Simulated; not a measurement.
# SiGeF+ (triplet): correlated methods under varied settings

What do other methods and options give for SiGeF+ (triplet) at this geometry, and how long do they take?

Method: the settings change from run to run; program: unnamed code, Gaussian basis.

39 further runs of the same task are left out: 10 for a known fault of the program, 14 that didn't finish, 15 set aside as unsound or not needed.

**1. The system**

The geometry is a PBE0/def2-TZVP stationary point (not a proven minimum) of the parent state, kept for this charge and spin. No spin-orbit coupling is included. The filled d shell of Ge may be among the frozen orbitals whatever the setting's name suggests; the logs give the count.

3 atoms, charge 1, spin multiplicity 3.

Atoms are counted from 1 here; the program's logs count them from 0.

Bond lengths: F1–Ge2 1.759 Å, Ge2–Si3 2.416 Å. Angles: F1–Ge2–Si3 106.7°.

**2. MP2 on UHF/cc-pVDZ**

Input file in.yaml:

```yaml
crystal:
  periodic: [false, false, false]
  atoms:
    - {symbol: F, position_ang: [0.000000, -1.068183, 1.360686]}
    - {symbol: Ge, position_ang: [0.000000, 0.397053, 0.388067]}
    - {symbol: Si, position_ang: [0.000000, -0.304362, -1.924126]}
basis:
  gaussian: {orbitals: cc-pVDZ, fitting: {mean_field: def2-universal-jkfit}}
total_charge: 1
magnetization: {spin_polarized: true, initial_magnetization: 2}
correlation: {method: mp2, electrons: outside_noble_gas}
scf: {lower_state_search: full}
```

Launch:

```console
dft run in.yaml --threads 1 --pin off --events-out ev --progress --plain --max-ram 2393MiB
```

Standard output:

```text
Functional definition: HF
  name "HF"
  cite "Fock, Z. Phys. 61, 126 (1930) doi:10.1007/BF01340294"
  parent pbe
  exchange = exact_x
  correlation = 0
471 factors; integrals over basis functions are off by at most 1.9e-1 eV
mean field evaluation 1: about -67024.2038 eV, gradient 4.3e1 eV
mean field evaluation 2: about -67025.4338 eV, gradient 4.4e1 eV
mean field evaluation 4: about -67032.3326 eV, gradient 1.5e0 eV
mean field evaluation 8: about -67032.4467 eV, gradient 2.3e-2 eV
mean field evaluation 16: about -67032.0225 eV, gradient 4.7e-1 eV
mean field evaluation 32: about -67032.4219 eV, gradient 5.8e-1 eV
mean field evaluation 64: about -67024.2034 eV, gradient 4.3e1 eV
mean field evaluation 96: about -67029.7143 eV, gradient 9.3e0 eV
mean field evaluation 128: about -67031.9867 eV, gradient 1.0e-6 eV
mean field evaluation 160: about -67032.3381 eV, gradient 9.6e-1 eV
mean field -67032.44675815 eV, -2463.3969821375 hartree, gradient 2.7e-6 eV, S^2 2.068555; 17 other end points of the search recorded, 0 dependent functions left out
20 core orbitals not correlated: weight in the atoms' cores, before any rotation towards them, 0.970 or more for the frozen orbitals, at most 0.030 for the correlated occupied ones
reference -67032.44675815 eV, -2463.3969821375 hartree; 8, 6 occupied and 31, 33 virtual orbitals, 471 factors
second order -8.17625376 eV of doubles, -0.00000000 eV of singles
Total energy: -67040.62301191 eV, -2463.6974539213 hartree
```

It took 9 s on 1 thread of Arm Neoverse V2, shared host.

From the report: ⟨S²⟩ of the determinant 2.069 (pure triplet: 2.00).

**3. HF/def2-SVP**

Input file in.yaml:

```yaml
crystal:
  periodic: [false, false, false]
  atoms:
    - {symbol: F, position_ang: [0.000000, -1.068183, 1.360686]}
    - {symbol: Ge, position_ang: [0.000000, 0.397053, 0.388067]}
    - {symbol: Si, position_ang: [0.000000, -0.304362, -1.924126]}
basis:
  gaussian: {orbitals: def2-SVP}
total_charge: 1
magnetization: {spin_polarized: true, initial_magnetization: 2}
hamiltonian: {xc: hf}
output: {orbitals: {seedname: orbitals}}
```

Same command.

Standard output, cut to the lines that bear on the results:

```text
Functional definition: HF
  name "HF"
  cite "Fock, Z. Phys. 61, 126 (1930) doi:10.1007/BF01340294"
  parent pbe
[...]
607 factors; integrals over basis functions are off by at most 6.1e-4 eV
[...]
mean field -67021.13225396 eV, -2462.9811817778 hartree, gradient 1.9e-5 eV, S^2 2.070668; 5 other end points of the search recorded, 0 dependent functions left out
reference -67021.13225396 eV, -2462.9811817778 hartree; 28, 26 occupied and 36, 38 virtual orbitals, 607 factors
Total energy: -67021.13225396 eV, -2462.9811817778 hartree
```

It took 6.5 s on 1 thread of Arm Neoverse V2, shared host.

From the report: ⟨S²⟩ of the determinant 2.071 (pure triplet: 2.00).

**4. MP2 on ROHF/cc-pVDZ**

Input file in.yaml:

```yaml
crystal:
  periodic: [false, false, false]
  atoms:
    - {symbol: F, position_ang: [0.000000, -1.068183, 1.360686]}
    - {symbol: Ge, position_ang: [0.000000, 0.397053, 0.388067]}
    - {symbol: Si, position_ang: [0.000000, -0.304362, -1.924126]}
basis:
  gaussian: {orbitals: cc-pVDZ}
total_charge: 1
magnetization: {spin_polarized: false, initial_magnetization: 2}
correlation: {method: mp2, electrons: outside_noble_gas}
```

The command is unchanged.

Standard output, cut to the lines that bear on the results:

```text
Functional definition: HF
  name "HF"
  cite "Fock, Z. Phys. 61, 126 (1930) doi:10.1007/BF01340294"
  parent pbe
[...]
645 factors; integrals over basis functions are off by at most 6.8e-4 eV
[...]
mean field -67032.23035646 eV, -2463.3890295223 hartree, gradient 2.1e-6 eV, S^2 2.000000; 9 other end points of the search recorded, 0 dependent functions left out
[...]
20 core orbitals not correlated: weight in the atoms' cores, before any rotation towards them, 0.970 or more for the frozen orbitals, at most 0.030 for the correlated occupied ones
reference -67032.23035646 eV, -2463.3890295223 hartree; 8, 6 occupied and 31, 33 virtual orbitals, 645 factors
second order -8.35560820 eV of doubles, -0.09896840 eV of singles
Total energy: -67040.68493306 eV, -2463.6997294816 hartree
```

Wall time 8 s (1 thread of Arm Neoverse V2, shared host).

**5. HF/cc-pVDZ**

in.yaml: that of step 4 with these lines changed.

```diff
@@ -9,3 +9,5 @@
 total_charge: 1
-magnetization: {spin_polarized: false, initial_magnetization: 2}
-correlation: {method: mp2, electrons: outside_noble_gas}
+magnetization: {spin_polarized: true, initial_magnetization: 2}
+hamiltonian: {xc: hf}
+accuracy: high
+output: {orbitals: {seedname: orbitals}}
```

Launched as before.

Standard output, cut to the lines that bear on the results:

```text
Functional definition: HF
  name "HF"
  cite "Fock, Z. Phys. 61, 126 (1930) doi:10.1007/BF01340294"
  parent pbe
[...]
1171 factors; integrals over basis functions are off by at most 4.4e-9 eV
[...]
mean field -67032.44933264 eV, -2463.3970767483 hartree, gradient 1.8e-8 eV, S^2 2.068569; 7 other end points of the search recorded, 0 dependent functions left out
reference -67032.44933264 eV, -2463.3970767483 hartree; 28, 26 occupied and 31, 33 virtual orbitals, 1171 factors
Total energy: -67032.44933264 eV, -2463.3970767483 hartree
```

Run time: 11 s. Hardware: 1 thread of Arm Neoverse V2, shared host.

From the report: ⟨S²⟩ of the determinant 2.069 (pure triplet: 2.00).

**6. BCCD on ROHF/STO-3G**

Input file in.yaml:

```yaml
crystal:
  periodic: [false, false, false]
  atoms:
    - {symbol: F, position_ang: [0.000000, -1.068183, 1.360686]}
    - {symbol: Ge, position_ang: [0.000000, 0.397053, 0.388067]}
    - {symbol: Si, position_ang: [0.000000, -0.304362, -1.924126]}
basis:
  gaussian: {orbitals: STO-3G}
total_charge: 1
magnetization: {spin_polarized: false, initial_magnetization: 2}
correlation: {method: bccd, electrons: all}
output: {forces: true}
```

Same command.

Standard output, cut to the lines that bear on the results:

```text
Functional definition: HF
  name "HF"
  cite "Fock, Z. Phys. 61, 126 (1930) doi:10.1007/BF01340294"
  parent pbe
[...]
342 factors; integrals over basis functions are off by at most 2.7e-5 eV
[...]
mean field -66263.43326057 eV, -2435.1362573578 hartree, gradient 2.5e-6 eV, S^2 2.000000; 16 other end points of the search recorded, 0 dependent functions left out
[...]
determinant -66263.43326057 eV, -2435.1362573578 hartree, with singles and doubles -66266.35019466 eV, -2435.2434527083 hartree
determinant -66263.01294339 eV, -2435.1208109863 hartree, with singles and doubles -66265.76838138 eV, -2435.2220714647 hartree
determinant -66261.01977285 eV, -2435.0475633198 hartree, with singles and doubles -66263.86566300 eV, -2435.1521478539 hartree
determinant -66260.04397046 eV, -2435.0117032433 hartree, with singles and doubles -66263.52640250 eV, -2435.1396802603 hartree
determinant -66259.39509372 eV, -2434.9878574631 hartree, with singles and doubles -66261.27387262 eV, -2435.0569013142 hartree
reference -66263.43326057 eV, -2435.1362573578 hartree; 28, 26 occupied and 4, 6 virtual orbitals, 342 factors
second order -2.15919248 eV of doubles, -0.07220593 eV of singles
cycle   1  -2.83527132 eV  change    8.2e-2 eV  update   3.5e-2
[...]
cycle  23  -2.84492033 eV  change    1.3e-7 eV  update   1.7e-7
WARN: the results are in doubt because among natural orbitals full CI differs from the method by -0.228 eV
[...]
Total energy: -66266.27818091 eV, -2435.2408062517 hartree
Atom 0 at     0.000000    -1.068183     1.360686 Å, force     0.000000     2.198886    -1.413116 eV/Å
Atom 1 at     0.000000     0.397053     0.388067 Å, force    -0.000000    -2.286077     1.222837 eV/Å
Atom 2 at     0.000000    -0.304362    -1.924126 Å, force    -0.000000     0.087191     0.190280 eV/Å
Dipole moment:    -0.000000     0.028966    -0.826723 e Å
In doubt: among natural orbitals full CI differs from the method by -0.228 eV
```

Wall time 22 s (1 thread of Arm Neoverse V2, shared host).

From the report: correlation -2.8449 eV; largest double amplitude 0.11. Mind the lines of doubt at the end of the log.

**7. CISD/cc-pVDZ**

in.yaml: that of step 6 with these lines changed.

```diff
@@ -7,6 +7,6 @@
 basis:
-  gaussian: {orbitals: STO-3G}
+  gaussian: {orbitals: cc-pVDZ}
 total_charge: 1
 magnetization: {spin_polarized: false, initial_magnetization: 2}
-correlation: {method: bccd, electrons: all}
-output: {forces: true}
+correlation: {active_space: {ras: {orbitals: [6, 2, 31], electrons: 14, max_holes: 2, max_particles: 2}, fixed_orbitals: true}}
+scf: {lower_state_search: full}
```

The command is unchanged.

Standard output, cut to the lines that bear on the results:

```text
Functional definition: HF
  name "HF"
  cite "Fock, Z. Phys. 61, 126 (1930) doi:10.1007/BF01340294"
  parent pbe
[...]
645 factors; integrals over basis functions are off by at most 6.8e-4 eV
[...]
mean field -67032.23035646 eV, -2463.3890295223 hartree, gradient 2.1e-6 eV, S^2 2.000000; 15 other end points of the search recorded, 0 dependent functions left out
reference -67032.23035646 eV, -2463.3890295223 hartree; 28, 26 occupied and 31, 33 virtual orbitals, 645 factors
state -67040.44075381 eV, -2463.6907560596 hartree
Total energy: -67040.44075381 eV, -2463.6907560596 hartree
```

Run time: 12 s. Hardware: 1 thread of Arm Neoverse V2, shared host.

From the report: 151,326 determinants.

**8. BCCD/cc-pVDZ**

Input file in.yaml:

```yaml
crystal:
  periodic: [false, false, false]
  atoms:
    - {symbol: F, position_ang: [0.000000, -1.068183, 1.360686]}
    - {symbol: Ge, position_ang: [0.000000, 0.397053, 0.388067]}
    - {symbol: Si, position_ang: [0.000000, -0.304362, -1.924126]}
basis:
  gaussian: {orbitals: cc-pVDZ}
total_charge: 1
magnetization: {spin_polarized: true, initial_magnetization: 2}
hamiltonian: {xc: {name: B3LYP}}
correlation: {method: bccd, electrons: outside_noble_gas}
output: {forces: true}
```

The command is unchanged.

Standard output, cut to the lines that bear on the results:

```text
Functional definition: B3LYP
  name "B3LYP"
  cite "Stephens, Devlin, Chabalowski & Frisch, J. Phys. Chem. 98, 11623 (1994) doi:10.1021/j100096a001"
  cite "Becke, Phys. Rev. A 38, 3098 (1988) doi:10.1103/PhysRevA.38.3098"
  cite "Lee, Yang & Parr, Phys. Rev. B 37, 785 (1988) doi:10.1103/PhysRevB.37.785"
  cite "Vosko, Wilk & Nusair, Can. J. Phys. 58, 1200 (1980) doi:10.1139/p80-159"
[...]
645 factors; integrals over basis functions are off by at most 6.8e-4 eV
[...]
mean field -67103.88599993 eV, -2466.0223258498 hartree, gradient 2.2e-6 eV, S^2 2.006862; 4 other end points of the search recorded, 0 dependent functions left out
20 core orbitals not correlated: weight in the atoms' cores, before any rotation towards them, 0.959 or more for the frozen orbitals, at most 0.040 for the correlated occupied ones
reference -67031.58565364 eV, -2463.3653371307 hartree; 8, 6 occupied and 31, 33 virtual orbitals, 645 factors
second order -8.99299912 eV of doubles, -0.45995304 eV of singles
cycle   1  -8.94950179 eV  change    4.8e-1 eV  update   1.5e-1
[...]
cycle  25  -9.56556544 eV  change   -1.1e-7 eV  update   1.6e-7
[...]
Total energy: -67041.15121908 eV, -2463.7168651767 hartree
Atom 0 at     0.000000    -1.068183     1.360686 Å, force     0.000000     0.646036    -0.528328 eV/Å
Atom 1 at     0.000000     0.397053     0.388067 Å, force    -0.000000    -0.207789     1.765166 eV/Å
Atom 2 at     0.000000    -0.304362    -1.924126 Å, force    -0.000000    -0.438247    -1.236838 eV/Å
Dipole moment:    -0.000000     0.318007    -0.973500 e Å
```

Run time: 16 s. Hardware: 1 thread of Arm Neoverse V2, shared host.

From the report: ⟨S²⟩ of the determinant 2.007 (pure triplet: 2.00); correlation -9.5656 eV; largest double amplitude 0.08.

**9. BCCD on UHF/cc-pVDZ**

in.yaml: that of step 8 with these lines changed.

```diff
@@ -10,4 +10,4 @@
 magnetization: {spin_polarized: true, initial_magnetization: 2}
-hamiltonian: {xc: {name: B3LYP}}
+hamiltonian: {pseudopotentials: {relativity: scalar}}
 correlation: {method: bccd, electrons: outside_noble_gas}
-output: {forces: true}
+accuracy: high
```

The command is unchanged.

Standard output, cut to the lines that bear on the results:

```text
Functional definition: HF
  name "HF"
  cite "Fock, Z. Phys. 61, 126 (1930) doi:10.1007/BF01340294"
  parent pbe
[...]
1173 factors; integrals over basis functions are off by at most 4.4e-9 eV
[...]
mean field -67515.18304977 eV, -2481.1372136443 hartree, gradient 1.8e-8 eV, S^2 2.060937; 12 other end points of the search recorded, 0 dependent functions left out
determinant -67515.18304977 eV, -2481.1372136443 hartree, with singles and doubles -67524.15475288 eV, -2481.4669176523 hartree
determinant -67514.73367005 eV, -2481.1206992442 hartree, with singles and doubles -67523.64777883 eV, -2481.4482866996 hartree
determinant -67513.85960796 eV, -2481.0885780549 hartree, with singles and doubles -67523.11252416 eV, -2481.4286164532 hartree
determinant -67512.62157247 eV, -2481.0430810896 hartree, with singles and doubles -67521.40019175 eV, -2481.3656893978 hartree
determinant -67511.76736761 eV, -2481.0116896403 hartree, with singles and doubles -67521.04806498 eV, -2481.3527489780 hartree
determinant -67515.18304977 eV, -2481.1372136443 hartree, with singles and doubles -67524.16009219 eV, -2481.4671138683 hartree
determinant -67514.73367005 eV, -2481.1206992442 hartree, with singles and doubles -67523.64917489 eV, -2481.4483380041 hartree
20 core orbitals not correlated: weight in the atoms' cores, before any rotation towards them, 0.968 or more for the frozen orbitals, at most 0.033 for the correlated occupied ones
reference -67515.18304977 eV, -2481.1372136443 hartree; 8, 6 occupied and 31, 33 virtual orbitals, 1173 factors
second order -8.19237931 eV of doubles, -0.00000000 eV of singles
cycle   1  -8.92930641 eV  change    4.8e-2 eV  update   1.9e-2
[...]
cycle  35  -8.93118120 eV  change   4.5e-10 eV  update   1.6e-9
Total energy: -67524.11423097 eV, -2481.4654284995 hartree
Relativity: scalar
```

Wall time 38 s (1 thread of Arm Neoverse V2, shared host).

From the report: ⟨S²⟩ of the determinant 2.061 (pure triplet: 2.00); correlation -8.9312 eV; largest double amplitude 0.08.

**10. NEVPT2(4,3)/cc-pVDZ**

Input file in.yaml:

```yaml
crystal:
  periodic: [false, false, false]
  atoms:
    - {symbol: F, position_ang: [0.000000, -1.068183, 1.360686]}
    - {symbol: Ge, position_ang: [0.000000, 0.397053, 0.388067]}
    - {symbol: Si, position_ang: [0.000000, -0.304362, -1.924126]}
basis:
  gaussian: {orbitals: cc-pVDZ}
total_charge: 1
magnetization: {spin_polarized: false, initial_magnetization: 2}
correlation: {method: sc_nevpt2, electrons: outside_noble_gas, active_space: {window: {electrons: 4, orbitals: 3}}}
accuracy: high
```

The command is unchanged.

Standard output, cut to the lines that bear on the results:

```text
Functional definition: HF
  name "HF"
  cite "Fock, Z. Phys. 61, 126 (1930) doi:10.1007/BF01340294"
  parent pbe
[...]
1171 factors; integrals over basis functions are off by at most 4.4e-9 eV
[...]
mean field -67032.23060614 eV, -2463.3890386977 hartree, gradient 9.4e-8 eV, S^2 2.000000; 9 other end points of the search recorded, 0 dependent functions left out
reference -67032.23060614 eV, -2463.3890386977 hartree; 28, 26 occupied and 31, 33 virtual orbitals, 1171 factors
state -67032.23060614 eV, -2463.3890386977 hartree
state -67032.23060614 eV, -2463.3890386977 hartree; corrected -67040.64454727 eV, -2463.6982453310 hartree
WARN: 1 active orbitals are nearly empty or full. The corrections depend on them more than the energy does, and are more stable in an active space without them
Total energy: -67040.64454727 eV, -2463.6982453310 hartree
```

Wall time 24 s (1 thread of Arm Neoverse V2, shared host).

From the report: 4 determinants; active occupations 2.00, 1.00, 1.00. The report marks this result as in doubt.

**11. The runs in one table**

Where basis and cores are those of an earlier UCCSDT(Q)/cc-pVDZ run (-67041.7686 eV), and the state is the same kind, the miss against it is given. † marks a result that the program doubts.

| level | correlated | functions | energy (eV) | from UCCSDT(Q) (meV) | time |
| --- | --- | --- | --- | --- | --- |
| MP2 on UHF/cc-pVDZ | outside noble gas | 59 | -67040.6230 | 1145.6 | 9 s |
| HF/def2-SVP |  | 64 | -67021.1323 |  | 6.5 s |
| MP2 on ROHF/cc-pVDZ | outside noble gas | 59 | -67040.6849 | 1083.7 | 8 s |
| HF/cc-pVDZ |  | 59 | -67032.4493 | 9319.3 | 11 s |
| BCCD on ROHF/STO-3G † | all | 32 | -66266.2782 |  | 22 s |
| CISD/cc-pVDZ | outside noble gas | 59 | -67040.4408 | 1327.9 | 12 s |
| BCCD/cc-pVDZ (on B3LYP orbitals) | outside noble gas | 59 | -67041.1512 | 617.4 | 16 s |
| BCCD on UHF/cc-pVDZ (relativity set) | outside noble gas | 59 | -67524.1142 |  | 38 s |
| NEVPT2(4,3)/cc-pVDZ † | outside noble gas | 59 | -67040.6445 | 1124.1 | 24 s |

**12. Outcome**

| quantity | value |
| --- | --- |
| runs | 9 |
| quickest | HF/def2-SVP, 6.5 s |
| slowest | BCCD on UHF/cc-pVDZ (relativity set), 38 s |

What this shows: Total energies in different bases, with other cores or another treatment of relativity can't be set against each other. BCCD on UHF/cc-pVDZ (relativity set) took 6 times as long as HF/def2-SVP; the jobs differ in more than the method. Among the correlated runs with a miss given, it spans +617 to +1328 meV. Hartree-Fock, CASSCF and CASCI lack dynamic correlation by design. Cores frozen from Kohn-Sham orbitals shift the total energy.
